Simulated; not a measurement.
# CH₅FOSi₂: one molecule under many settings, part 2 of 2

Gaussian basis; the settings change from run to run.

### 6 r2SCAN0/STO-3G

This run has multiplicity 3, D3(BJ) dispersion.

The input, in.yaml:

```yaml
crystal:
  periodic: [false, false, false]
  atoms:
    - {symbol: F, position_ang: [-2.526602, 0.481051, -1.694628]}
    - {symbol: Si, position_ang: [-1.142744, 0.747989, -0.973208]}
    - {symbol: O, position_ang: [0.185742, 0.012594, -1.573538]}
    - {symbol: C, position_ang: [-0.203913, -0.582706, -0.218673]}
    - {symbol: Si, position_ang: [1.108402, -0.370226, 1.092501]}
    - {symbol: H, position_ang: [-1.084226, 2.175865, -0.632955]}
    - {symbol: H, position_ang: [-0.602369, -1.590380, -0.347711]}
    - {symbol: H, position_ang: [2.349512, -1.104479, 0.734408]}
    - {symbol: H, position_ang: [0.575664, -0.895821, 2.377845]}
    - {symbol: H, position_ang: [1.423634, 1.074913, 1.238959]}
basis:
  gaussian: {orbitals: STO-3G}
magnetization: {spin_polarized: true, initial_magnetization: 2}
hamiltonian: {xc: {name: r2SCAN0}, dispersion: d3bj}
```

The run is started by

```
> dft run in.yaml --threads 4 --pin off --events-out ev --progress --plain --max-ram 10444MiB
```

The program printed:

```text
Warning: the engine holds no damping parameters fitted to this dispersion correction and functional, so the run takes those fitted to r2scan0 beside the three-body term, which d3bj leaves out (hamiltonian.dispersion, under Limitations)
Functional definition: r2SCAN0
  name "r2SCAN0"
  cite "Bursch, Neugebauer, Ehlert & Grimme, J. Chem. Phys. 156, 134105 (2022) doi:10.1063/5.0086040"
  cite "Furness, Kaplan, Ning, Perdew & Sun, J. Phys. Chem. Lett. 11, 8208 (2020) doi:10.1021/acs.jpclett.0c02405"
  cite "Furness, Kaplan, Ning, Perdew & Sun, J. Phys. Chem. Lett. 11, 9248 (2020) doi:10.1021/acs.jpclett.0c03077"
  parent r2scan
  parameter a = 0.25
  parameter k0 = 0.174
  parameter k1 = 0.065
  parameter a1 = 4.9479
  exchange = (1 - a)*r2scan_x(k0 = k0, k1 = k1, a1 = a1) + a*exact_x
  correlation = r2scan_c
479 factors; integrals over basis functions are off by at most 3.2e-5 eV
mean field evaluation 1: about -21360.0688 eV, gradient 2.0e1 eV
mean field evaluation 2: about -21356.7820 eV, gradient 3.3e1 eV
mean field evaluation 4: about -21363.2906 eV, gradient 3.5e0 eV
mean field evaluation 8: about -21363.4361 eV, gradient 3.2e-1 eV
mean field evaluation 16: about -21363.4543 eV, gradient 1.6e-2 eV
mean field evaluation 32: about -21362.5334 eV, gradient 4.2e0 eV
mean field -21363.45434430 eV, -785.0924664835 hartree, gradient 4.2e-5 eV, S^2 2.009561; 4 other end points of the search recorded, 0 dependent functions left out
reference -21363.45434959 eV, -785.0924666780 hartree; 29, 27 occupied and 9, 11 virtual orbitals, 479 factors
Total energy: -21363.52542333 eV, -785.0950785897 hartree
```

It took 2.1 s on 4 threads, shared host.

⟨S²⟩ 2.010.

### 7 BHLYP/x2c-TZVPPall

Options: a grid of angular degree 11, relativity set to none.

Changes to in.yaml since step 6:

```diff
@@ -14,4 +14,3 @@
 basis:
-  gaussian: {orbitals: STO-3G}
-magnetization: {spin_polarized: true, initial_magnetization: 2}
-hamiltonian: {xc: {name: r2SCAN0}, dispersion: d3bj}
+  gaussian: {orbitals: x2c-TZVPPall, final_grid: {core_spheres: 5, valence_spheres: 4, degree: 11}}
+hamiltonian: {xc: {name: BHLYP}, pseudopotentials: {relativity: none}}
```

Same command.

The program printed:

```text
Functional definition: BHLYP
  name "BHLYP"
  cite "Becke, J. Chem. Phys. 98, 1372 (1993) doi:10.1063/1.464304"
  cite "Becke, Phys. Rev. A 38, 3098 (1988) doi:10.1103/PhysRevA.38.3098"
  cite "Lee, Yang & Parr, Phys. Rev. B 37, 785 (1988) doi:10.1103/PhysRevB.37.785"
  parameter a = 0.5
  exchange = (1 - a)*b88_x + a*exact_x
  correlation = lyp_c
1510 factors; their error is unknown
mean field evaluation 1: about -21629.1310 eV, gradient 5.3e1 eV
mean field evaluation 2: about -21626.2112 eV, gradient 6.8e1 eV
mean field evaluation 4: about -21634.2624 eV, gradient 3.9e0 eV
mean field evaluation 8: about -21634.2804 eV, gradient 7.1e-2 eV
mean field evaluation 16: about -21634.3850 eV, gradient 1.1e-4 eV
mean field -21634.38501204 eV, -795.0489848795 hartree, gradient 5.8e-5 eV, S^2 0.000000; 0 other end points of the search recorded, 0 dependent functions left out
reference -21634.38522061 eV, -795.0489925443 hartree; 28, 28 occupied and 219, 219 virtual orbitals, 1510 factors
WARN: the results are in doubt because the basis set is contracted for relativity, which is off
Total energy: -21634.38522061 eV, -795.0489925443 hartree
In doubt: the basis set is contracted for relativity, which is off
```

It took 1.9 s on 4 threads, shared host.

### 8 PBE/def2-TZVP

Changes to in.yaml since step 7:

```diff
@@ -14,3 +14,3 @@
 basis:
-  gaussian: {orbitals: x2c-TZVPPall, final_grid: {core_spheres: 5, valence_spheres: 4, degree: 11}}
-hamiltonian: {xc: {name: BHLYP}, pseudopotentials: {relativity: none}}
+  gaussian: {orbitals: def2-TZVP}
+hamiltonian: {xc: {name: PBE}}
```

The command is unchanged.

The program printed:

```text
Functional definition: PBE
  name "PBE"
  cite "Perdew, Burke & Ernzerhof, Phys. Rev. Lett. 77, 3865 (1996) doi:10.1103/PhysRevLett.77.3865"
  parent pbe
  parameter kappa = 0.804
  parameter beta = 0.06672455060314922
  exchange = pbe_x(kappa = kappa, mu = beta*pi^2/3)
  correlation = pbe_c(beta = beta)
1211 factors; their error is unknown
mean field evaluation 1: about -21617.3944 eV, gradient 7.0e1 eV
mean field evaluation 2: about -21564.5630 eV, gradient 1.7e2 eV
mean field evaluation 4: about -21626.6415 eV, gradient 2.0e1 eV
mean field evaluation 8: about -21627.3229 eV, gradient 1.7e-1 eV
mean field evaluation 16: about -21627.3037 eV, gradient 9.5e-5 eV
mean field -21627.30374784 eV, -794.7887532203 hartree, gradient 2.4e-5 eV, S^2 0.000000; 0 other end points of the search recorded, 0 dependent functions left out
reference -21627.30379339 eV, -794.7887548941 hartree; 28, 28 occupied and 169, 169 virtual orbitals, 1211 factors
Total energy: -21627.30379339 eV, -794.7887548941 hartree
```

It took 1.4 s on 4 threads, shared host.

### 9 MP2/cc-pVTZ

This run has multiplicity 3.

Changes to in.yaml since step 8:

```diff
@@ -14,3 +14,5 @@
 basis:
-  gaussian: {orbitals: def2-TZVP}
-hamiltonian: {xc: {name: PBE}}
+  gaussian: {orbitals: cc-pVTZ}
+magnetization: {spin_polarized: true, initial_magnetization: 2}
+hamiltonian: {xc: {name: HF}}
+correlation: {method: mp2}
```

The command is unchanged.

The program printed:

```text
Functional definition: HF
  name "HF"
  cite "Fock, Z. Phys. 61, 126 (1930) doi:10.1007/BF01340294"
  parent pbe
  exchange = exact_x
  correlation = 0
1330 factors; integrals over basis functions are off by at most 9.4e-4 eV
mean field evaluation 1: about -21569.4421 eV, gradient 3.2e1 eV
mean field evaluation 2: about -21569.4675 eV, gradient 3.2e1 eV
mean field evaluation 4: about -21574.4127 eV, gradient 4.3e0 eV
mean field evaluation 8: about -21574.6954 eV, gradient 4.5e-1 eV
mean field evaluation 16: about -21574.7076 eV, gradient 1.3e-1 eV
mean field evaluation 32: about -21572.8200 eV, gradient 4.0e0 eV
mean field evaluation 64: about -21574.7015 eV, gradient 4.1e-1 eV
mean field -21575.56296381 eV, -792.8873144783 hartree, gradient 3.4e-6 eV, S^2 2.023321; 5 other end points of the search recorded, 0 dependent functions left out
13 core orbitals not correlated: weight in the atoms' cores, before any rotation towards them, 1.000 or more for the frozen orbitals, at most 0.000 for the correlated occupied ones
reference -21575.56296381 eV, -792.8873144783 hartree; 16, 14 occupied and 199, 201 virtual orbitals, 1330 factors
second order -23.61065132 eV of doubles, -0.00000000 eV of singles
Total energy: -21599.17361514 eV, -793.7549899105 hartree
```

It took 20 s on 4 threads, shared host; peak memory 0.66 GiB.

⟨S²⟩ 2.023.

### 10 r2SCAN/ANO-RCC-VTZP

Set apart from the defaults: D4 dispersion, the search for lower states set to full.

Changes to in.yaml since step 9:

```diff
@@ -14,5 +14,5 @@
 basis:
-  gaussian: {orbitals: cc-pVTZ}
-magnetization: {spin_polarized: true, initial_magnetization: 2}
-hamiltonian: {xc: {name: HF}}
-correlation: {method: mp2}
+  gaussian: {orbitals: ANO-RCC-VTZP}
+hamiltonian: {xc: {name: r2SCAN}, dispersion: d4}
+scf: {lower_state_search: full}
+output: {forces: true}
```

Launched as before.

The program printed:

```text
Functional definition: r2SCAN
  name "r2SCAN"
  cite "Furness, Kaplan, Ning, Perdew & Sun, J. Phys. Chem. Lett. 11, 8208 (2020) doi:10.1021/acs.jpclett.0c02405"
  cite "Furness, Kaplan, Ning, Perdew & Sun, J. Phys. Chem. Lett. 11, 9248 (2020) doi:10.1021/acs.jpclett.0c03077"
  parent r2scan
  parameter k0 = 0.174
  parameter k1 = 0.065
  parameter a1 = 4.9479
  exchange = r2scan_x(k0 = k0, k1 = k1, a1 = a1)
  correlation = r2scan_c
1613 factors; their error is unknown
mean field evaluation 1: about -21667.2418 eV, gradient 6.4e1 eV
mean field evaluation 2: about -21635.9790 eV, gradient 1.3e2 eV
mean field evaluation 4: about -21674.9922 eV, gradient 1.3e1 eV
mean field evaluation 8: about -21675.2997 eV, gradient 8.2e-2 eV
mean field evaluation 16: about -21675.2516 eV, gradient 3.4e-5 eV
mean field -21675.25163449 eV, -796.5508055544 hartree, gradient 3.5e-5 eV, S^2 0.000000; 0 other end points of the search recorded, 0 dependent functions left out
the calculation of the forces begins
reference -21675.25165527 eV, -796.5508063177 hartree; 28, 28 occupied and 200, 200 virtual orbitals, 1613 factors
Total energy: -21675.30579958 eV, -796.5527960845 hartree
Relativity: scalar
Atom 0 at    -2.526602     0.481051    -1.694628 Å, force    -0.248253    -0.071684    -0.163947 eV/Å
Atom 1 at    -1.142744     0.747989    -0.973208 Å, force    -0.046479     0.295636     0.281860 eV/Å
Atom 2 at     0.185742     0.012594    -1.573538 Å, force     0.343104    -0.001624    -0.465370 eV/Å
Atom 3 at    -0.203913    -0.582706    -0.218673 Å, force    -0.087056    -0.202969     0.361969 eV/Å
Atom 4 at     1.108402    -0.370226     1.092501 Å, force     0.039539     0.012857     0.042711 eV/Å
Atom 5 at    -1.084226     2.175865    -0.632955 Å, force     0.011018    -0.024222    -0.015488 eV/Å
Atom 6 at    -0.602369    -1.590380    -0.347711 Å, force    -0.001984     0.002210    -0.015340 eV/Å
Atom 7 at     2.349512    -1.104479     0.734408 Å, force    -0.013889     0.011008     0.002345 eV/Å
Atom 8 at     0.575664    -0.895821     2.377845 Å, force     0.008736     0.004053    -0.019866 eV/Å
Atom 9 at     1.423634     1.074913     1.238959 Å, force    -0.004736    -0.025266    -0.008874 eV/Å
Dipole moment:    -0.120041     0.096737     0.266139 e Å
```

It took 5.5 s on 4 threads, shared host.

Largest force 0.578 eV/Å, dipole 1.48 D.

### 11 The runs in one table

```csv
level,charge,multiplicity,geometry,functions,energy (eV),time
wB97X-V/def2-mTZVPP,0,1,shaken,146,-21630.393,25 s
RPBE/6-31G*,-1,2,relaxed,93,-21633.361,2.8 s
revPBE0/6-31++G**,-1,2,relaxed,133,-21631.678,4.5 s
PBE-QIDH/6-31++G**,0,1,relaxed,133,-21617.710,4.9 s
r2SCAN0/STO-3G,0,3,relaxed,38,-21363.525,2.1 s
BHLYP/x2c-TZVPPall,0,1,relaxed,247,-21634.385,1.9 s
PBE/def2-TZVP,0,1,relaxed,197,-21627.304,1.4 s
MP2/cc-pVTZ,0,3,relaxed,228,-21599.174,20 s
r2SCAN/ANO-RCC-VTZP,0,1,relaxed,228,-21675.306,5.5 s
```

### 12 Outcome

This closing draws on all 2 parts.

```
                                         quantity                      value
                                             runs                          9
                                         quickest       PBE/def2-TZVP, 1.4 s
                                          slowest  wB97X-V/def2-mTZVPP, 25 s
spread of total energies, same state and geometry                    57.6 eV
                  dipole, same state and geometry             1.48 to 1.86 D
```

Run time spans a factor of 18, from PBE/def2-TZVP to wB97X-V/def2-mTZVPP. The jobs differ in tasks and options as well as level. Total energies at one charge and spin differ by 58 eV between levels, so only differences within one level mean anything. Some of these runs are scalar-relativistic and others not, which shifts the totals of all-electron atoms past neon by eV; core potentials, where a basis has them, take the core out of the total altogether. At the PBE0-D4/def2-TZVP geometry and in the same state, runs without warnings or point charges leave forces up to 0.79 eV/Å (PBE-QIDH/6-31++G**), against 28.1 eV/Å where the atoms were moved.
